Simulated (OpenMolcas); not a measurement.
# A workflow on C2HBF2 (SMILES C#CB(F)F), part 3 of 3

OpenMolcas 26.06. Earlier steps stand in the parts before.

**6. An energy scan at MC-PDFT[tPBE](2,2)/ANO-R1 (sfX2C, RICD fitting) (run 5)**

File step5.input:

```
>>> COPY $CurrDir/step2.RasOrb $Project.RasOrb
>>> ForEach K in (1, 2, 3, 4, 5, 6, 7, 8, 9)

&GATEWAY
  Coord=$CurrDir/point$K.xyz
  Basis=ANO-R1
  Group=NoSym
  RICD

&SEWARD

&RASSCF
  FileOrb=$Project.RasOrb
  Spin=1
  Nactel=2 0 0
  Inactive=17
  Ras2=2
  OrbListing=Nothing
  OrbAppear=Compact

&MCPDFT
  KSDFT=T:PBE
>>> EndDo
```

The run is started by

```sh
$ export MOLCAS_MEM=1860
$ pymolcas step5.input > step5.log
```

What it wrote:

```text
--- Start Module: gateway ---

                                              &GATEWAY

                       available to each process: 1.9 GB of memory, 1 thread

++    Symmetry information:
      ---------------------

                    Character Table for C1

                             E
                    a        1  x, y, xy, Rz, z, xz, Ry, yz, Rx, I
--

++    Basis set information:
      ----------------------

      Basis set label: C.ANO-R...3S2P1D.

      Electronic valence basis set:
      ------------------
      Associated Effective Charge   6.000000 au
      Associated Actual Charge      6.000000 au
      Nuclear Model: Finite nucleus - Gaussian distribution
        Gaussian exponent, Xi/bohr**(-2):  6.80775E+08

      Shell  nPrim  nBasis  Cartesian Spherical Contaminant
         s      12       3        X
         p       7       2        X
         d       3       1                 X

      Basis set label: B.ANO-R...3S2P1D.

      Electronic valence basis set:
      ------------------
      Associated Effective Charge   5.000000 au
      Associated Actual Charge      5.000000 au
      Nuclear Model: Finite nucleus - Gaussian distribution
        Gaussian exponent, Xi/bohr**(-2):  7.11787E+08

      Shell  nPrim  nBasis  Cartesian Spherical Contaminant
         s      12       3        X
         p       7       2        X
         d       3       1                 X

      Basis set label: F.ANO-R...3S2P1D.

      Electronic valence basis set:
      ------------------
      Associated Effective Charge   9.000000 au
      Associated Actual Charge      9.000000 au
      Nuclear Model: Finite nucleus - Gaussian distribution
        Gaussian exponent, Xi/bohr**(-2):  5.35469E+08

      Shell  nPrim  nBasis  Cartesian Spherical Contaminant
         s      13       3        X
         p       8       2        X
         d       4       1                 X

      Basis set label: H.ANO-R...2S1P.

      Electronic valence basis set:
      ------------------
      Associated Effective Charge   1.000000 au
      Associated Actual Charge      1.000000 au
      Nuclear Model: Finite nucleus - Gaussian distribution
        Gaussian exponent, Xi/bohr**(-2):  2.12482E+09

      Shell  nPrim  nBasis  Cartesian Spherical Contaminant
         s       7       2        X
         p       4       1        X
--

++    Molecular structure info:
      -------------------------

                    ************************************************
                    **** Cartesian Coordinates / bohr, angstrom ****
                    ************************************************

     Center  Label                x              y              z                     x              y              z
        1      C1              -1.780887       0.909342       2.525678             -0.942405       0.481203       1.336531
        2      C2              -0.524031       0.258142       0.746122             -0.277305       0.136603       0.394831
        3      B3               1.064473      -0.564644      -1.502841              0.563295      -0.298797      -0.795269
        4      F4               0.179326      -2.171479      -3.181295              0.094895      -1.149097      -1.683469
        5      F5               3.369372       0.306330      -1.834865              1.782995       0.162103      -0.970969
        6      H6              -2.783567       1.428633       3.945559             -1.473000       0.756000       2.087900

                    ***************************************
                    *    InterNuclear Distances / bohr    *
                    ***************************************

               1 C1            2 C2            3 B3            4 F4            5 F5            6 H6
    1 C1       0.000000
    2 C2       2.273888        0.000000
    3 B3       5.147589        2.873701        0.000000
    4 F4       6.775207        4.671443        2.486486        0.000000
    5 F5       6.775185        4.671446        2.486241        4.257794        0.000000
    6 H6       1.814137        4.088025        6.961726        8.516548        8.516544        0.000000

                    *******************************************
                    *    InterNuclear Distances / angstrom    *
                    *******************************************

               1 C1            2 C2            3 B3            4 F4            5 F5            6 H6
    1 C1       0.000000
    2 C2       1.203290        0.000000
    3 B3       2.723987        1.520697        0.000000
    4 F4       3.585285        2.472021        1.315792        0.000000
    5 F5       3.585274        2.472023        1.315662        2.253127        0.000000
    6 H6       0.960000        2.163290        3.683987        4.506763        4.506761        0.000000

                    **************************************
                    *    Valence Bond Angles / degree    *
                    **************************************
                          Atom centers                 Phi
                      2 C2       1 C1       6 H6       179.99
                      1 C1       2 C2       3 B3       180.00
                      2 C2       3 B3       4 F4       121.10
                      2 C2       3 B3       5 F5       121.11
                      4 F4       3 B3       5 F5       117.79

[... 146 lines left out ...]
      Convergence after 12 iterations
[... 12 lines left out ...]
      conf/sym  11     Coeff  Weight
[... 14 lines left out ...]
      RASSCF energy for state  1                   -300.26493023
[... 42 lines left out ...]
      Dipole Moment (debye):
[... 109 lines left out ...]
      Wave function energy weight                0.00
[... 263 lines left out ...]
      Nuclear repulsion energy =  133.52263684
[... 89 lines left out ...]
      printout of CI-coefficients larger than  0.05 for root  1
[... 9 lines left out ...]
      *                                                    Final results                                                     *
[... 19 lines left out ...]
::    RASSCF root number  1 Total energy:   -300.27685040
[... 83 lines left out ...]
      Spin density orbitals for root   1 are written to the SPDORB.1 file
[... 117 lines left out ...]
      Total MCPDFT energy for state   1                                  -301.34202020
[... 280 lines left out ...]
      Convergence after 10 iterations
[... 12 lines left out ...]
      conf/sym  11     Coeff  Weight
[... 14 lines left out ...]
      RASSCF energy for state  1                   -300.27113030
[... 42 lines left out ...]
      Dipole Moment (debye):
[... 109 lines left out ...]
      Wave function energy weight                0.00
[... 263 lines left out ...]
      Nuclear repulsion energy =  132.62274165
[... 89 lines left out ...]
      printout of CI-coefficients larger than  0.05 for root  1
[... 9 lines left out ...]
      *                                                    Final results                                                     *
[... 19 lines left out ...]
::    RASSCF root number  1 Total energy:   -300.24634641
[... 83 lines left out ...]
      Spin density orbitals for root   1 are written to the SPDORB.1 file
[... 117 lines left out ...]
      Total MCPDFT energy for state   1                                  -301.31157154
[... 280 lines left out ...]
      Convergence after 11 iterations
[... 12 lines left out ...]
      conf/sym  11     Coeff  Weight
[... 14 lines left out ...]
      RASSCF energy for state  1                   -300.20371220
[... 42 lines left out ...]
      Dipole Moment (debye):
[... 109 lines left out ...]
      Wave function energy weight                0.00
[... 261 lines left out ...]
      Nuclear repulsion energy =  131.55230858
[... 89 lines left out ...]
      printout of CI-coefficients larger than  0.05 for root  1
[... 9 lines left out ...]
      *                                                    Final results                                                     *
[... 19 lines left out ...]
::    RASSCF root number  1 Total energy:   -300.15410010
[... 83 lines left out ...]
      Spin density orbitals for root   1 are written to the SPDORB.1 file
[... 117 lines left out ...]
      Total MCPDFT energy for state   1                                  -301.21643225
[... 278 lines left out ...]
      Convergence after 10 iterations
[... 12 lines left out ...]
      conf/sym  11     Coeff  Weight
[... 14 lines left out ...]
      RASSCF energy for state  1                   -300.11184417
[... 42 lines left out ...]
      Dipole Moment (debye):
[... 109 lines left out ...]
      Wave function energy weight                0.00
[... 261 lines left out ...]
      Nuclear repulsion energy =  130.53563612
[... 89 lines left out ...]
      printout of CI-coefficients larger than  0.05 for root  1
[... 9 lines left out ...]
      *                                                    Final results                                                     *
[... 19 lines left out ...]
::    RASSCF root number  1 Total energy:   -300.08375094
[... 83 lines left out ...]
      Spin density orbitals for root   1 are written to the SPDORB.1 file
[... 117 lines left out ...]
      Total MCPDFT energy for state   1                                  -301.13167624
[... 278 lines left out ...]
      Convergence after  8 iterations
[... 12 lines left out ...]
      conf/sym  11     Coeff  Weight
[... 14 lines left out ...]
      RASSCF energy for state  1                   -300.07282950
[... 42 lines left out ...]
      Dipole Moment (debye):
[... 14 lines left out ...]
++    LoProp analysis:
      ----------------

++    Static properties:
      ------------------

      LoProp Charges per center

                   C1       C2       B3       F4       F5       H6
      Nuclear      6.0000   6.0000   5.0000   9.0000   9.0000   1.0000
      Electronic  -5.8979  -6.2139  -4.3725  -9.2553  -9.2552  -1.0052

      Total        0.1021  -0.2139   0.6275  -0.2553  -0.2552  -0.0052
--

      Natural Bond Order analysis for root number:  1

++    Natural Bond Order analysis
      ---------------------------
      Based on LoProp computed density
      -------------------------------------------------------------------------------------
      Atom A       Atom B       Bond Order
        C2           B3             0.804
      -------------------------------------------------------------------------------------
      NBO located      1.608 electrons involved in    1 bonds.
      NBO located      1.001 non-bonded electrons on atom C1
      NBO located      0.986 non-bonded electrons on atom C2
      NBO located      0.981 non-bonded electrons on atom B3
      NBO located      1.000 non-bonded electrons on atom F4
      NBO located      1.014 non-bonded electrons on atom F4
      NBO located      1.000 non-bonded electrons on atom F5
      NBO located      0.987 non-bonded electrons on atom F5
      The remaining   11.721 electrons are to be considered as diffuse
--

--

      Average orbitals are written to the RASORB file
      Natural orbitals for root   1 are written to the RASORB.1 file
      Spin density orbitals for root   1 are written to the SPDORB.1 file

--- Stop Module: rasscf /rc=_RC_ALL_IS_WELL_ ---
--- Module rasscf spent 2 seconds ---

--- Start Module: mcpdft ---

                                              &MCPDFT

                       available to each process: 1.9 GB of memory, 1 thread

 ###############################################################################
 ###    WARNING: Deprecation warning: KSDF should be replaced                ###
 ###    with FUNC keyword                                                    ###
 ###############################################################################

++    Wave function specifications:
      -----------------------------

      Number of closed shell electrons          34
      Number of electrons in active shells       2
      Max number of holes in RAS1 space          0
      Max nr of electrons in RAS3 space          0
      Number of inactive orbitals               17
      Number of active orbitals                  2
      Number of secondary orbitals              56
      Spin quantum number                      0.0
      State symmetry                             1
      Number of CSFs                             3
      Number of RASSCF root(s) available         1
--

++    Orbital specifications:
      -----------------------

      Symmetry species                           1
                                                 a
      Frozen orbitals                            0
      Inactive orbitals                         17
      Active orbitals                            2
      RAS1 orbitals                              0
      RAS2 orbitals                              2
      RAS3 orbitals                              0
      Secondary orbitals                        56
      Deleted orbitals                           0
      Number of basis functions                 75
--

++    MCPDFT specifications:
      ----------------------

      Cholesky decomposition                     On
      Type of calculation                        MC-PDFT
      On-Top Functional                          T:PBE
      Exchange scaling factor                    1.00
      Correlation scaling factor                 1.00
      Wave function energy weight                0.00
--

      Numerical integration parameters
      --------------------------------
      Radial quadrature type:                         MHL
      Size of radial grid:                            75
      Lebedev angular grid:                           29
      Angular grid pruned with the crowding factor:  3.00E+00
                                 and fading factor:  6.00E+00
      Screening threshold for integral computation:   1.00E-11
      Radial quadrature accuracy:                     1.00E-25
      Maximum batch size:                             128
      AO values are stored on disk

++    DFT functional specifications:
      ------------------------------
      Using Libxc version: 6.2.2
      Please cite the following reference:
      S. Lehtola, C. Steigemann, M. J.T. Oliveira, and M. A.L. Marques.,  SoftwareX 7, 1–5 (2018) doi:10.1016/j.softx.2017.11.002

      * Perdew, Burke & Ernzerhof
        - J. P. Perdew, K. Burke, and M. Ernzerhof.,  Phys. Rev. Lett. 77, 3865 (1996) doi:10.1103/PhysRevLett.77.3865
        - J. P. Perdew, K. Burke, and M. Ernzerhof.,  Phys. Rev. Lett. 78, 1396 (1997) doi:10.1103/PhysRevLett.78.1396
      * Perdew, Burke & Ernzerhof
        - J. P. Perdew, K. Burke, and M. Ernzerhof.,  Phys. Rev. Lett. 77, 3865 (1996) doi:10.1103/PhysRevLett.77.3865
        - J. P. Perdew, K. Burke, and M. Ernzerhof.,  Phys. Rev. Lett. 78, 1396 (1997) doi:10.1103/PhysRevLett.78.1396
--
   File JOBOLD not found -- use JOBIPH.
      The MO-coefficients are taken from the file:
      JOBIPH
 Reference MC-SCF energies taken from JOBIPH

++    MC-PDFT RESULTS, STATE 0001
      ---------------------------

      MCSCF reference energy                                             -300.07282950

      Integrated total density:                                                 36.000
      Integrated alpha density before functional transformation:                18.000
      Integrated  beta density before functional transformation:                18.000
      Integrated alpha density  after functional transformation:                18.964
      Integrated  beta density  after functional transformation:                17.036
      Integrated alpha tau     before functional transformation:                 0.000
      Integrated  beta tau     before functional transformation:                 0.000
      Integrated alpha tau      after functional transformation:                 0.000
      Integrated  beta tau      after functional transformation:                 0.000
      NOTE:
      Densities after transformation are intermediate quantities
      and should not be interpreted as real spin densities

      Exchange energy scaling factor                                          1.000000
      Correlation energy scaling factor                                       1.000000

      Integrated alpha exchange energy                                      -17.746828
      Integrated beta  exchange energy                                      -16.970652
      Integrated  correlation   energy                                       -1.160585

      Nuclear Repulsion energy                                            129.96298206
      CASSCF contribution energy                                         -265.23765146
      On-top energy                                                       -35.87806472

      Total MCPDFT energy for state   1                                  -301.11571618
--

::    MCPDFT root number  1 Total energy:   -301.11571618

--- Stop Module: mcpdft /rc=_RC_ALL_IS_WELL_ ---
--- Module mcpdft spent 1 second ---

>>> END FOREACH

.##################.
.# Happy landing! #.
.##################.

    Timing: Wall=60.63 User=54.88 System=4.90
```

Run time: 61 s. Hardware: 1 thread of Intel Xeon Platinum 8259CL at 2.50GHz (Skylake/Cascade Lake), shared host.

The scan, from its lowest point:

```csv
H6–C1 (Å),energy (kJ/mol)
0.960,30.8
1.066,0.0
1.173,15.0
1.333,79.9
1.546,193.2
1.813,329.7
2.132,455.9
2.559,552.3
3.199,594.2
```

**7. Results**

This closing draws on all 3 parts.

```
                                                   quantity          value
                             run 1, HF/ANO-R0: total energy  -299.75213 Eh
                            run 1, HF/ANO-R0: dipole moment         1.19 D
                              run 1, HF/ANO-R0: HOMO energy      -12.36 eV
                              run 1, HF/ANO-R0: LUMO energy        2.92 eV
                            run 1, HF/ANO-R0: HOMO–LUMO gap       15.28 eV
                    run 2, CASSCF(2,2)/ANO-R1: total energy  -300.27685 Eh
  run 2, CASSCF(2,2)/ANO-R1: dipole moment (CASSCF density)         2.19 D
       run 3, CASPT2(2,2)/ANO-R1: lowest energy of the scan  -300.97798 Eh
    run 4, SC-NEVPT2(2,2)/ANO-R1: lowest energy of the scan  -300.97481 Eh
run 5, MC-PDFT[tPBE](2,2)/ANO-R1: lowest energy of the scan  -301.34202 Eh
```

Mulliken charges (run 2, CASSCF(2,2)/ANO-R1) run from -0.24 on F4 to +0.37 on B3; they depend strongly on the basis.
